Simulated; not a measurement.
# BaAlGeH: a trial structure relaxed

Aim: relax BaAlGeH from this start, structure reported for this formula (P3m1, No. 156), and see where it ends.

Program: an electronic-structure code. Level of theory: DFT r2SCAN, scalar-relativistic, plane waves, PAW. These are calculated values, not measurements.

### Step 1. Starting point

It takes space group P3m1 (No. 156, trigonal). Conventional cell: a = 4.345 Å, b = 4.345 Å, c = 5.216 Å, α = 90.00°, β = 90.00°, γ = 120.00°. Ba (site symmetry 3m) is surrounded by 3 H at 2.60 Å. Ge (site symmetry 3m) has 3 Al at 2.55 Å in its first shell of neighbours. Around H (site symmetry 3m) lie 1 Al at 1.73 Å.

Coordinates:

```
CELL_PARAMETERS angstrom
4.34484 0.00000 0.00000
-2.17242 3.76274 0.00000
0.00000 0.00000 5.21606
ATOMIC_POSITIONS crystal
Ba 0.00000 0.00000 0.00000
Al 0.66667 0.33333 0.53950
Ge 0.33333 0.66667 0.45510
H 0.66667 0.33333 0.87030
```

### Step 2. Quick check of gap, pressure and forces

input.yaml

```yaml
crystal:
  lattice:
    - [4.3448392139, 0.0, 0.0]
    - [-2.172419607, 3.7627411346, 0.0]
    - [0.0, 0.0, 5.21606]
  atoms:
    - { symbol: Ba, position: [0.0, 0.0, 0.0] }
    - { symbol: Al, position: [0.6666666667, 0.3333333333, 0.5395] }
    - { symbol: Ge, position: [0.3333333333, 0.6666666667, 0.4551] }
    - { symbol: H, position: [0.6666666667, 0.3333333333, 0.8703] }
basis:
  ecutwfc: 500
kpoints:
  mp_grid: { grid: [6, 6, 4] }
hamiltonian:
  xc: r2scan
scf:
  occupations: { method: gaussian, width: 0.1 }
  lower_state_search: "off"
output:
  forces: true
  stress: true
  eigenvalues: true
```

Started as:

```bash
$ dft run input.yaml --threads 1 --pin off --max-ram 2560MiB --backend cpu --events-out ev --progress --plain --runs-dir out
```

Log, cut to the lines that bear on the results:

```text
[...]
SCF converged after 7 iterations
Free energy (F): -10826.274343 eV
[...]
E sigma→0 (E₀):  -10826.274343 eV
Fermi energy:    8.067525 eV
[...]
--- Forces (eV/Å), atoms counted from 1 ---
  atom   1  Ba     0.00000000    -0.00000000     0.01032911
  atom   2  Al    -0.00000000     0.00000000     0.05369174
  atom   3  Ge     0.00000000     0.00000000    -0.02186318
  atom   4  H      0.00000000    -0.00000000    -0.04225725
[...]
--- Stress (GPa, compression-positive) ---
        0.267607       0.000000       0.000000
        0.000000       0.267607      -0.000000
        0.000000      -0.000000       0.513451
  P = ⅓ Tr σ = 0.3496 GPa (3.496 kbar)
--- Band table (eV; the first three rows and the last of 24) ---
  k-point 0: bands = ["-20.5899", "-16.1362", "-16.1362", "-16.0884", "-16.0884", "-16.0839", "-5.5833", "-5.2167", "-5.2167", "-2.0322", "3.0645", "6.8889", "7.1858", "7.1858", "9.0697", "11.1594", "11.1594", "12.3278"]
[...]
```

Wall time 13 s (1 thread of Arm Neoverse V1, shared host); peak memory 0.49 GiB.

Read-out: pressure 0.3 GPa, largest force 0.05 eV/Å, gap on this mesh 1.07 eV. By this gap the next run takes a mesh of 6×6×6 and a smearing of 0.02 eV.

### Step 3. Full relaxation

input.yaml, as its differences from that of step 2:

```diff
@@ -13,3 +13,3 @@
 kpoints:
-  mp_grid: { grid: [6, 6, 4] }
+  mp_grid: { grid: [6, 6, 6] }
 hamiltonian:
@@ -17,4 +17,3 @@
 scf:
-  occupations: { method: gaussian, width: 0.1 }
-  lower_state_search: "off"
+  occupations: { method: gaussian, width: 0.02 }
 output:
@@ -23 +22,6 @@
   eigenvalues: true
+relax:
+  adjacent_minimum: "off"
+  f_tol: 0.01
+  max_steps: 80
+  cell: { stress_tol: 0.05 }
```

Started as:

```bash
$ dft run input.yaml --threads 1 --pin off --max-ram 2560MiB --backend cpu --events-out ev --progress --plain --runs-dir out
```

Log:

```text
Warning: RAYON_NUM_THREADS=1 ignored (pool sized by the plan → 1); use --threads N
Engine: dft, aarch64-unknown-linux-gnu
Pseudopotentials: kind: paw
Pseudopotential: Ba, paw, valence charge 10, recommended cutoff 500 eV (meta_gga), Ba.paw
Pseudopotential: Al, paw, valence charge 3, recommended cutoff 500 eV (meta_gga), Al.paw
Pseudopotential: Ge, paw, valence charge 14, recommended cutoff 500 eV (meta_gga), Ge.paw
Pseudopotential: H, paw, valence charge 1, recommended cutoff 500 eV (meta_gga), H.paw
Functional definition: r2SCAN
  parameter k0 = 0.174
  parameter k1 = 0.065
  parameter a1 = 4.9479
  exchange = r2scan_x(k0 = k0, k1 = k1, a1 = a1)
  correlation = r2scan_c
Crystal: 4 atoms, lattice volume = 85.275 Å³
Basis set: ecut = 500 eV, 2173 PW (Γ), exchange–correlation on 128×128×160 points (64 copies of the dense FFT grid, shifted against one another)
Bands: 18, of which v1, the nominal top of the filled ones, is band 14 counted from 1 (13 counted from 0)
Symmetry: 6 space group operations
Space group: P3m1 (ITA 156), of the structure as read, at distance tolerance 4.4e-5 Å
k-points: 34 of 216 (time reversal used)
Non-local potential: Ba, projectors of the file, l = 0: 3, l = 1: 2, l = 2: 2, l = 3: 2
Non-local potential: Al, projectors of the file, l = 0: 2, l = 1: 2, l = 2: 1
Non-local potential: Ge, projectors of the file, l = 0: 2, l = 1: 2, l = 2: 3, l = 3: 1
Non-local potential: H, projectors of the file, l = 0: 2, l = 1: 1
PAW form: soft (Blöchl's): semilocal exchange-correlation on the pseudo side does not see the compensation charge
PAW frozen core: Ba, regenerated for the run's functional (the file was generated under x = pbe(κ = 0.804, μ = 0.2195149727645171), c = pbe(β = 0.06672455060314922))
PAW frozen core: Al, regenerated for the run's functional (the file was generated under x = pbe(κ = 0.804, μ = 0.2195149727645171), c = pbe(β = 0.06672455060314922))
PAW frozen core: Ge, regenerated for the run's functional (the file was generated under x = pbe(κ = 0.804, μ = 0.2195149727645171), c = pbe(β = 0.06672455060314922))
PAW one-centre angular grid: Ba, 302 points (default); XC on 160 Gauss nodes
PAW one-centre angular grid: Al, 302 points (default); XC on 160 Gauss nodes
PAW one-centre angular grid: Ge, 590 points (default); XC on 160 Gauss nodes
PAW one-centre angular grid: H, 302 points (default); XC on 160 Gauss nodes
Initial density: superposition of atomic densities (neutral atoms: chi_scale 0, normalization atom), corrected by the library's trained network
Initial wavefunctions: pseudopotential atomic-orbital guess
Functional: x = r2scan, c = r2scan; τ floored in thin density (d = 2e-4 eV/Å³)
SCF iter   1: F=—  HF=-10826.212968 eV  |F-HF|=—  |Δ(HF+E_count)|=         —  Δρ=5.20e-3  dr2=3.89e-2  dr2_τ=1.23e-2  ethr=1.77e-3  ⟨swp⟩=7.5  Hψ=3712  notcnv=0
preconditioner: auto → Resta (q_TF=auto, 2.266 Å⁻¹)  ε∞=3.3  [insulator: Δε(μ)=1.084 eV  Ē_g=10.665 eV  σ=0.020 eV  W_gap=1.00  n_scr=20 (ndim 8)  ℏωp=16.1 eV  f_vac=0.000  D(μ)=0.00/eV (n_scr^D=0)  ε∞_Penn≈3.3]
SCF iter   2: F=—  HF=-10826.275407 eV  |F-HF|=—  |Δ(HF+E_count)|=   6.24e-2  Δρ=2.54e-3  dr2=8.01e-3  dr2_τ=1.91e-4  ethr=1.39e-4  ⟨swp⟩=3.0  Hψ=1589  notcnv=0
SCF iter   3: F=—  HF=-10826.274466 eV  |F-HF|=—  |Δ(HF+E_count)|=   9.41e-4  Δρ=1.15e-3  dr2=1.25e-3  dr2_τ=5.39e-5  ethr=2.86e-5  ⟨swp⟩=3.0  Hψ=1250  notcnv=0
SCF iter   4: F=—  HF=-10826.274549 eV  |F-HF|=—  |Δ(HF+E_count)|=   8.23e-5  Δρ=3.30e-4  dr2=7.68e-5  dr2_τ=3.08e-6  ethr=4.45e-6  ⟨swp⟩=2.3  Hψ=1060  notcnv=0
SCF iter   5: F=—  HF=-10826.274592 eV  |F-HF|=—  |Δ(HF+E_count)|=   4.31e-5  Δρ=7.79e-5  dr2=5.83e-6  dr2_τ=9.65e-8  ethr=2.74e-7  ⟨swp⟩=2.3  Hψ=929  notcnv=0
SCF iter   6: F=—  HF=-10826.274595 eV  |F-HF|=—  |Δ(HF+E_count)|=   3.32e-6  Δρ=1.36e-5  dr2=1.59e-7  dr2_τ=9.89e-9  ethr=2.08e-8  ⟨swp⟩=2.7  Hψ=1027  notcnv=0
SCF iter   7: F=-10826.274595 eV  HF=-10826.274595 eV  |F-HF|=8.33e-10  |Δ(HF+E_count)|=   9.82e-8  Δρ=1.94e-6  dr2=5.00e-9  dr2_τ=7.29e-11  ethr=3.57e-10  ⟨swp⟩=5.2  Hψ=3038  notcnv=0
SCF 1 converged in 7 iterations: F = -10826.274595 eV  dr2 = 5.00e-9
relax step   1: F+E_penalty+E_count = -10826.27459518 eV  Δ(F+E_penalty+E_count) = +0.000e0 eV  max|allowed force component| = 5.252e-2 eV/Å  Δτ_max = 0.0000 Å  P = +0.346 GPa  Ω = 85.275 Å³  (7 SCF iters, dr2 threshold 1.00e-7 eV, accepted)
Crystal: 4 atoms, lattice volume = 86.871 Å³
Basis set: ecut = 500 eV, 2197 PW (Γ), exchange–correlation on 128×128×160 points (64 copies of the dense FFT grid, shifted against one another)
Initial density: handed on by an earlier stage of this run
Initial wavefunctions: those handed on with the density
iter 1 solved again at ethr=1.22e-5 eV; its pass at ethr=3.10e-3 eV (dr2=3.41e-3 eV) is discarded
SCF iter   1: F=—  HF=-10826.267605 eV  |F-HF|=—  |Δ(HF+E_count)|=         —  Δρ=1.36e-3  dr2=3.37e-3  dr2_τ=1.76e-3  ethr=1.22e-5  ⟨swp⟩=1.6  Hψ=4214  notcnv=0
preconditioner: auto → Resta (q_TF=auto, 2.259 Å⁻¹)  ε∞=3.2  [insulator: Δε(μ)=1.124 eV  Ē_g=10.656 eV  σ=0.020 eV  W_gap=1.00  n_scr=20 (ndim 8)  ℏωp=15.9 eV  f_vac=0.000  D(μ)=0.00/eV (n_scr^D=0)  ε∞_Penn≈3.2]
SCF iter   2: F=—  HF=-10826.273720 eV  |F-HF|=—  |Δ(HF+E_count)|=   6.11e-3  Δρ=7.08e-4  dr2=7.30e-4  dr2_τ=6.09e-6  ethr=1.20e-5  ⟨swp⟩=2.2  Hψ=1224  notcnv=0
SCF iter   3: F=—  HF=-10826.273600 eV  |F-HF|=—  |Δ(HF+E_count)|=   1.20e-4  Δρ=1.63e-4  dr2=2.14e-5  dr2_τ=5.86e-7  ethr=2.61e-6  ⟨swp⟩=2.2  Hψ=874  notcnv=0
SCF iter   4: F=—  HF=-10826.273607 eV  |F-HF|=—  |Δ(HF+E_count)|=   7.53e-6  Δρ=7.28e-5  dr2=4.84e-6  dr2_τ=9.72e-8  ethr=7.64e-8  ⟨swp⟩=2.0  Hψ=1054  notcnv=0
SCF iter   5: F=—  HF=-10826.273609 eV  |F-HF|=—  |Δ(HF+E_count)|=   1.89e-6  Δρ=2.13e-5  dr2=4.52e-7  dr2_τ=1.52e-8  ethr=1.73e-8  ⟨swp⟩=2.0  Hψ=1054  notcnv=0
SCF iter   6: F=-10826.273609 eV  HF=-10826.273609 eV  |F-HF|=2.75e-8  |Δ(HF+E_count)|=   3.25e-7  Δρ=6.19e-6  dr2=4.07e-8  dr2_τ=5.01e-10  ethr=1.43e-9  ⟨swp⟩=5.1  Hψ=2877  notcnv=0
SCF 2 converged in 6 iterations: F = -10826.273609 eV  dr2 = 4.07e-8
relax step   2: F+E_penalty+E_count = -10826.27360948 eV  Δ(F+E_penalty+E_count) = +9.857e-4 eV  max|allowed force component| = 7.867e-2 eV/Å  Δτ_max = 0.0179 Å  P = -0.399 GPa  Ω = 86.871 Å³  energy of the carried Pulay correction = -1.942e-4 eV  (6 SCF iters, dr2 threshold 4.00e-7 eV, rejected (line search))
Crystal: 4 atoms, lattice volume = 85.931 Å³
iter 1 solved again at ethr=1.61e-5 eV; its pass at ethr=3.10e-3 eV (dr2=4.52e-3 eV) is discarded
SCF iter   1: F=—  HF=-10826.264566 eV  |F-HF|=—  |Δ(HF+E_count)|=         —  Δρ=1.60e-3  dr2=4.60e-3  dr2_τ=6.82e-3  ethr=1.61e-5  ⟨swp⟩=1.5  Hψ=4205  notcnv=0
preconditioner: auto → Resta (q_TF=auto, 2.263 Å⁻¹)  ε∞=3.3  [insulator: Δε(μ)=0.990 eV  Ē_g=10.675 eV  σ=0.020 eV  W_gap=1.00  n_scr=20 (ndim 8)  ℏωp=16.0 eV  f_vac=0.000  D(μ)=0.00/eV (n_scr^D=0)  ε∞_Penn≈3.3]
SCF iter   2: F=—  HF=-10826.275562 eV  |F-HF|=—  |Δ(HF+E_count)|=   1.10e-2  Δρ=9.13e-4  dr2=1.11e-3  dr2_τ=1.72e-5  ethr=1.61e-5  ⟨swp⟩=2.5  Hψ=1244  notcnv=0
SCF iter   3: F=—  HF=-10826.275346 eV  |F-HF|=—  |Δ(HF+E_count)|=   2.17e-4  Δρ=1.52e-4  dr2=2.01e-5  dr2_τ=1.21e-6  ethr=3.97e-6  ⟨swp⟩=3.0  Hψ=1053  notcnv=0
SCF iter   4: F=—  HF=-10826.275360 eV  |F-HF|=—  |Δ(HF+E_count)|=   1.42e-5  Δρ=7.30e-5  dr2=4.04e-6  dr2_τ=1.22e-7  ethr=7.18e-8  ⟨swp⟩=2.0  Hψ=1054  notcnv=0
SCF iter   5: F=—  HF=-10826.275362 eV  |F-HF|=—  |Δ(HF+E_count)|=   1.95e-6  Δρ=2.77e-5  dr2=7.15e-7  dr2_τ=1.66e-8  ethr=1.44e-8  ⟨swp⟩=2.0  Hψ=1054  notcnv=0
SCF iter   6: F=—  HF=-10826.275363 eV  |F-HF|=—  |Δ(HF+E_count)|=   1.74e-6  Δρ=5.68e-6  dr2=3.04e-8  dr2_τ=7.59e-10  ethr=2.56e-9  ⟨swp⟩=3.0  Hψ=1094  notcnv=0
SCF iter   7: F=—  HF=-10826.275363 eV  |F-HF|=—  |Δ(HF+E_count)|=   3.28e-8  Δρ=1.16e-6  dr2=1.59e-9  dr2_τ=3.46e-11  ethr=1.08e-10  ⟨swp⟩=2.0  Hψ=883  notcnv=0
SCF iter   8: F=—  HF=-10826.275363 eV  |F-HF|=—  |Δ(HF+E_count)|=   1.45e-9  Δρ=2.66e-7  dr2=6.70e-11  dr2_τ=1.43e-12  ethr=5.67e-12  ⟨swp⟩=2.0  Hψ=884  notcnv=0
SCF iter   9: F=-10826.275363 eV  HF=-10826.275363 eV  |F-HF|=1.82e-12  |Δ(HF+E_count)|=  7.09e-11  Δρ=5.03e-8  dr2=2.26e-12  dr2_τ=1.00e-13  ethr=1.00e-12  ⟨swp⟩=4.4  Hψ=2192  notcnv=0
the search or the solves at the SCF's close seem to have found levels that the self-consistency loop had missed (the run counts 1). By its estimate they hold under 1e-12 electrons; where the run keeps them, the occupations were computed again with them
SCF 3 converged in 9 iterations: F = -10826.275363 eV  dr2 = 2.26e-12
relax step   3: F+E_penalty+E_count = -10826.27536347 eV  Δ(F+E_penalty+E_count) = -7.683e-4 eV  max|allowed force component| = 7.710e-2 eV/Å  Δτ_max = 0.0225 Å  P = +0.078 GPa  Ω = 85.931 Å³  energy of the carried Pulay correction = -8.026e-5 eV  (9 SCF iters, accepted)
Crystal: 4 atoms, lattice volume = 86.145 Å³
iter 1 solved again at ethr=4.46e-6 eV; its pass at ethr=3.10e-3 eV (dr2=1.25e-3 eV) is discarded
SCF iter   1: F=—  HF=-10826.273171 eV  |F-HF|=—  |Δ(HF+E_count)|=         —  Δρ=7.45e-4  dr2=1.27e-3  dr2_τ=1.60e-3  ethr=4.46e-6  ⟨swp⟩=2.0  Hψ=3827  notcnv=0
preconditioner: auto → Resta (q_TF=auto, 2.262 Å⁻¹)  ε∞=3.2  [insulator: Δε(μ)=1.060 eV  Ē_g=10.672 eV  σ=0.020 eV  W_gap=1.00  n_scr=20 (ndim 8)  ℏωp=16.0 eV  f_vac=0.000  D(μ)=0.00/eV (n_scr^D=0)  ε∞_Penn≈3.2]
SCF iter   2: F=—  HF=-10826.276268 eV  |F-HF|=—  |Δ(HF+E_count)|=   3.10e-3  Δρ=4.06e-4  dr2=2.61e-4  dr2_τ=4.82e-6  ethr=4.46e-6  ⟨swp⟩=2.0  Hψ=1225  notcnv=0
SCF iter   3: F=—  HF=-10826.276215 eV  |F-HF|=—  |Δ(HF+E_count)|=   5.27e-5  Δρ=6.93e-5  dr2=4.91e-6  dr2_τ=2.58e-7  ethr=9.32e-7  ⟨swp⟩=2.0  Hψ=749  notcnv=0
SCF iter   4: F=—  HF=-10826.276220 eV  |F-HF|=—  |Δ(HF+E_count)|=   4.98e-6  Δρ=2.18e-5  dr2=3.77e-7  dr2_τ=1.32e-8  ethr=1.33e-9  ⟨swp⟩=7.2  Hψ=3453  notcnv=0
SCF iter   5: F=-10826.276220 eV  HF=-10826.276220 eV  |F-HF|=3.12e-9  |Δ(HF+E_count)|=   2.68e-7  Δρ=3.00e-6  dr2=8.59e-9  dr2_τ=4.08e-10  ethr=1.33e-9  ⟨swp⟩=5.0  Hψ=2620  notcnv=0
SCF 4 converged in 5 iterations: F = -10826.276220 eV  dr2 = 8.59e-9
relax step   4: F+E_penalty+E_count = -10826.27622036 eV  Δ(F+E_penalty+E_count) = -8.569e-4 eV  max|allowed force component| = 1.499e-2 eV/Å  Δτ_max = 0.0165 Å  P = -0.032 GPa  Ω = 86.145 Å³  energy of the carried Pulay correction = -1.063e-4 eV  (5 SCF iters, dr2 threshold 3.72e-7 eV, accepted)
Crystal: 4 atoms, lattice volume = 86.070 Å³
iter 1 solved again at ethr=8.39e-8 eV; its pass at ethr=3.10e-3 eV (dr2=2.35e-5 eV) is discarded
SCF iter   1: F=—  HF=-10826.276230 eV  |F-HF|=—  |Δ(HF+E_count)|=         —  Δρ=9.30e-5  dr2=2.28e-5  dr2_τ=1.57e-5  ethr=8.39e-8  ⟨swp⟩=2.2  Hψ=3915  notcnv=0
preconditioner: auto → Resta (q_TF=auto, 2.263 Å⁻¹)  ε∞=3.2  [insulator: Δε(μ)=1.048 eV  Ē_g=10.674 eV  σ=0.020 eV  W_gap=1.00  n_scr=20 (ndim 8)  ℏωp=16.0 eV  f_vac=0.000  D(μ)=0.00/eV (n_scr^D=0)  ε∞_Penn≈3.2]
SCF iter   2: F=—  HF=-10826.276271 eV  |F-HF|=—  |Δ(HF+E_count)|=   4.11e-5  Δρ=4.68e-5  dr2=4.16e-6  dr2_τ=6.55e-8  ethr=8.14e-8  ⟨swp⟩=2.0  Hψ=1088  notcnv=0
SCF iter   3: F=—  HF=-10826.276270 eV  |F-HF|=—  |Δ(HF+E_count)|=   6.89e-7  Δρ=1.20e-5  dr2=1.28e-7  dr2_τ=2.76e-9  ethr=1.49e-8  ⟨swp⟩=2.0  Hψ=754  notcnv=0
SCF iter   4: F=—  HF=-10826.276270 eV  |F-HF|=—  |Δ(HF+E_count)|=   7.81e-8  Δρ=4.40e-6  dr2=1.63e-8  dr2_τ=3.23e-10  ethr=5.01e-11  ⟨swp⟩=6.0  Hψ=3235  notcnv=0
SCF iter   5: F=-10826.276270 eV  HF=-10826.276270 eV  |F-HF|=1.46e-11  |Δ(HF+E_count)|=   2.31e-9  Δρ=1.09e-6  dr2=1.06e-9  dr2_τ=5.49e-11  ethr=5.01e-11  ⟨swp⟩=4.0  Hψ=2141  notcnv=0
SCF 5 converged in 5 iterations: F = -10826.276270 eV  dr2 = 1.06e-9
relax step   5: F+E_penalty+E_count = -10826.27627014 eV  Δ(F+E_penalty+E_count) = -4.977e-5 eV  max|allowed force component| = 9.813e-4 eV/Å  Δτ_max = 0.0018 Å  P = -0.002 GPa  Ω = 86.070 Å³  energy of the carried Pulay correction = -9.718e-5 eV  (5 SCF iters, dr2 threshold 1.40e-8 eV, accepted)
Initial wavefunctions: pseudopotential atomic-orbital guess (no wavefunctions were taken with the density)
iter 1 solved again at ethr=3.60e-7 eV; its pass at ethr=3.10e-3 eV (dr2=1.01e-4 eV) is discarded
SCF iter   1: F=—  HF=-10826.276354 eV  |F-HF|=—  |Δ(HF+E_count)|=         —  Δρ=3.75e-5  dr2=3.06e-8  dr2_τ=2.49e-8  ethr=3.60e-7  ⟨swp⟩=3.0  Hψ=5433  notcnv=0
eigensolver tolerance schedule: the retry pair's looser diagonalisation over-reported the residual by 3301.40 of it (diagonalisation noise at 0.62 of the residual, at the tolerance the schedule requests for it); recorded, not acted on — ethr = c·dr2/N_el stays at c = 1.0e-1
preconditioner: auto → Resta (q_TF=auto, 2.263 Å⁻¹)  ε∞=3.2  [insulator: Δε(μ)=1.050 eV  Ē_g=10.674 eV  σ=0.020 eV  W_gap=1.00  n_scr=20 (ndim 8)  ℏωp=16.0 eV  f_vac=0.000  D(μ)=0.00/eV (n_scr^D=0)  ε∞_Penn≈3.2]
SCF iter   2: F=—  HF=-10826.276365 eV  |F-HF|=—  |Δ(HF+E_count)|=   1.04e-5  Δρ=1.92e-5  dr2=1.14e-8  dr2_τ=7.82e-8  ethr=1.09e-10  ⟨swp⟩=2.9  Hψ=1149  notcnv=0
SCF iter   3: F=—  HF=-10826.276368 eV  |F-HF|=—  |Δ(HF+E_count)|=   2.83e-6  Δρ=7.23e-6  dr2=1.56e-9  dr2_τ=1.12e-8  ethr=4.08e-11  ⟨swp⟩=2.0  Hψ=1075  notcnv=0
SCF iter   4: F=—  HF=-10826.276368 eV  |F-HF|=—  |Δ(HF+E_count)|=   5.04e-7  Δρ=6.39e-7  dr2=3.43e-10  dr2_τ=1.49e-11  ethr=5.56e-12  ⟨swp⟩=2.9  Hψ=1120  notcnv=0
SCF iter   5: F=-10826.276368 eV  HF=-10826.276368 eV  |F-HF|=3.09e-11  |Δ(HF+E_count)|=   1.38e-9  Δρ=1.47e-7  dr2=2.07e-11  dr2_τ=6.16e-13  ethr=1.00e-12  ⟨swp⟩=3.0  Hψ=2558  notcnv=0
SCF 6 converged in 5 iterations: F = -10826.276368 eV  dr2 = 2.07e-11
relax step   6: F+E_penalty+E_count = -10826.27636813 eV  Δ(F+E_penalty+E_count) = -9.800e-5 eV  max|allowed force component| = 9.644e-4 eV/Å  Δτ_max = 0.0000 Å  P = -0.001 GPa  Ω = 86.070 Å³  stress off target by 7.01e-3 GPa  SCF on the basis re-selected at this cell (its energy is not comparable with the rows above)  (5 SCF iters)
basis re-selected at this cell: Δ(F+E_penalty+E_count) = -9.800e-5 eV, ΔP = +0.001 GPa vs the last step (what re-selecting the basis moved, of the pressure what is left beyond the Pulay correction that the steps carried, after the strain that the cell walked since its last selection, with what the two solves' SCF thresholds leave and, on support functions, any second-order correction that the steps lacked; it is no measure of the basis error at this ecutwfc). This SCF's stress stands 7.01e-3 GPa from its target on what of the cell is left free (relax.cell.stress_tol is 5.00e-2 GPa) and its largest allowed force component is 9.64e-4 eV/Å (relax.f_tol is 1.00e-2 eV/Å): within both
SCF converged after 5 iterations
Free energy (F): -10826.276368 eV
Harris-Foulkes:  -10826.276368 eV  (|F-HF|=3.09e-11)
Internal energy: -10826.276368 eV  (E = F + TS)
E sigma→0 (E₀):  -10826.276368 eV
Fermi energy:    7.982397 eV
--- Per-component energies (eV) ---
  E_band       = -199.366920
  E_kinetic    = 317.573514
  E_local      = -3002.779799  (includes V_loc(G=0)·N_el)
  E_nonlocal   = 486.727052
  E_hartree    = 1306.000528
  E_xc         = -272.950958
  E_vxc        = -260.039676  (∫ρ·V_xc dr)
  E_paw        = -7759.500977  (= ΣΔE_a)
  E_vpaw       = -365.433885  (= ΣTr[D̂ρ^β])
  E_aug_tail   = -0.000437  (compensation charges beyond the density's cutoff)
  E_vtau       = 12.585358  (kinetic-family band-sum trace: ∫τ·v_τ [+ j·A + Jᵃ·Aᵃ] dr)
  E_ewald      = -1900.269831
  E_core_change = -1.075458  (= ΣΔE_core)
  E_smearing   = -0.000000  (= −TS)
  E_closure    = -0.000000  (closes the sum)
  Σ components = -10826.276368   (vs F -10826.276368, Δ=0.00e0)
--- Forces (eV/Å), atoms counted from 1 ---
  atom   1  Ba    -0.00000000    -0.00000000     0.00030383
  atom   2  Al     0.00000000     0.00000000     0.00073522
  atom   3  Ge    -0.00000000    -0.00000000    -0.00012020
  atom   4  H     -0.00000000     0.00000000    -0.00097962
  max |Σ_I F_I| component: 6.08e-5 eV/Å
--- Stress (GPa, compression-positive) ---
        0.001998       0.000000       0.000000
        0.000000       0.001998       0.000000
        0.000000       0.000000      -0.007014
  P = ⅓ Tr σ = -0.0010 GPa (-0.010 kbar)
--- Band table (eV; the first three rows and the last of 34) ---
  k-point 0: bands = ["-20.7276", "-16.2168", "-16.2168", "-16.1708", "-16.1708", "-16.1666", "-5.7111", "-5.3522", "-5.3522", "-2.0925", "2.9451", "6.7623", "7.1394", "7.1394", "9.0112", "11.0746", "11.0746", "12.1945"]
  k-point 1: bands = ["-20.7268", "-16.2168", "-16.2168", "-16.1708", "-16.1708", "-16.1666", "-5.7828", "-5.3503", "-5.3503", "-1.9071", "2.7266", "6.9068", "7.2085", "7.2085", "9.1081", "10.5576", "10.5576", "11.5863"]
  k-point 2: bands = ["-20.7253", "-16.2168", "-16.2168", "-16.1709", "-16.1709", "-16.1665", "-5.9138", "-5.3465", "-5.3465", "-1.5126", "2.2708", "7.2333", "7.3657", "7.3657", "9.2787", "9.9958", "9.9958", "10.8661"]
  k-point 33: bands = ["-20.6710", "-16.2156", "-16.2145", "-16.1720", "-16.1709", "-16.1640", "-5.8440", "-5.7161", "-5.6382", "-0.3365", "1.4261", "4.3478", "5.1947", "7.0676", "11.1421", "11.6498", "12.3790", "12.7955"]
--- Relaxed structure (5 steps of the walk, 4 accepted, 1 SCFs on fresh bases) ---
  F+E_penalty+E_count = -10826.27636813 eV   max|allowed force component| = 9.644e-4 eV/Å   (the final SCF, on the basis selected at the relaxed cell)
  cell:  # Å, volume = 86.0696 Å³
    - [4.346429825644442, 2.887823457727494e-11, -1.2459970803322386e-18]
    - [-2.17321491284723, 3.764118644760017, 1.2459970803417986e-18]
    - [-1.4958425872394144e-18, 8.636251204079824e-19, 5.2608235023698064]
  atoms:
    - { symbol: Ba, position: [-3.241918524598706e-17, -1.8466036715459883e-17, 0.0014689865961810004] }
    - { symbol: Al, position: [0.6666666666666666, 0.33333333333333326, 0.5411927925708798] }
    - { symbol: Ge, position: [0.3333333333333332, 0.6666666666666666, 0.45401617614435585] }
    - { symbol: H, position: [0.6666666666666666, 0.33333333333333326, 0.8682220446885834] }
```

Wall time 1.7 min (1 thread of Arm Neoverse V1, shared host); peak memory 0.52 GiB.

Relaxation path:

| step | E - E(step 1) (eV/cell) | largest force component (eV/Å) | pressure (GPa) | volume (Å³) |
| --- | --- | --- | --- | --- |
| 1 | 0.0000 | 0.0525 | 0.35 | 85.27 |
| 2 | 0.0010 | 0.0787 | -0.40 | 86.87 |
| 3 | -0.0008 | 0.0771 | 0.08 | 85.93 |
| 4 | -0.0016 | 0.0150 | -0.03 | 86.14 |
| 5 | -0.0017 | 0.0010 | 0.00 | 86.07 |
| 6 | -0.0018 | 0.0010 | 0.00 | 86.07 |

Step 1 is the start. Step 6 repeats the geometry before it on a plane-wave basis chosen anew for that cell, so its energy need not be comparable with the rows above. Step 2 was tried and not accepted.

|  | before | after | change |
| --- | --- | --- | --- |
| a (Å) | 4.345 | 4.346 | 0.0 % |
| b (Å) | 4.345 | 4.346 | 0.0 % |
| c (Å) | 5.216 | 5.261 | +0.9 % |
| volume (Å³/atom) | 21.32 | 21.52 | +0.9 % |
| shortest distance (Å) | 1.725 | 1.720 | -0.3 % |
| space group (0.01 Å) | P3m1 | P3m1 | same |

Forces and stress were held to the start's 6 operations: a distortion of lower symmetry was not tested.

[end of part 1 of 2]
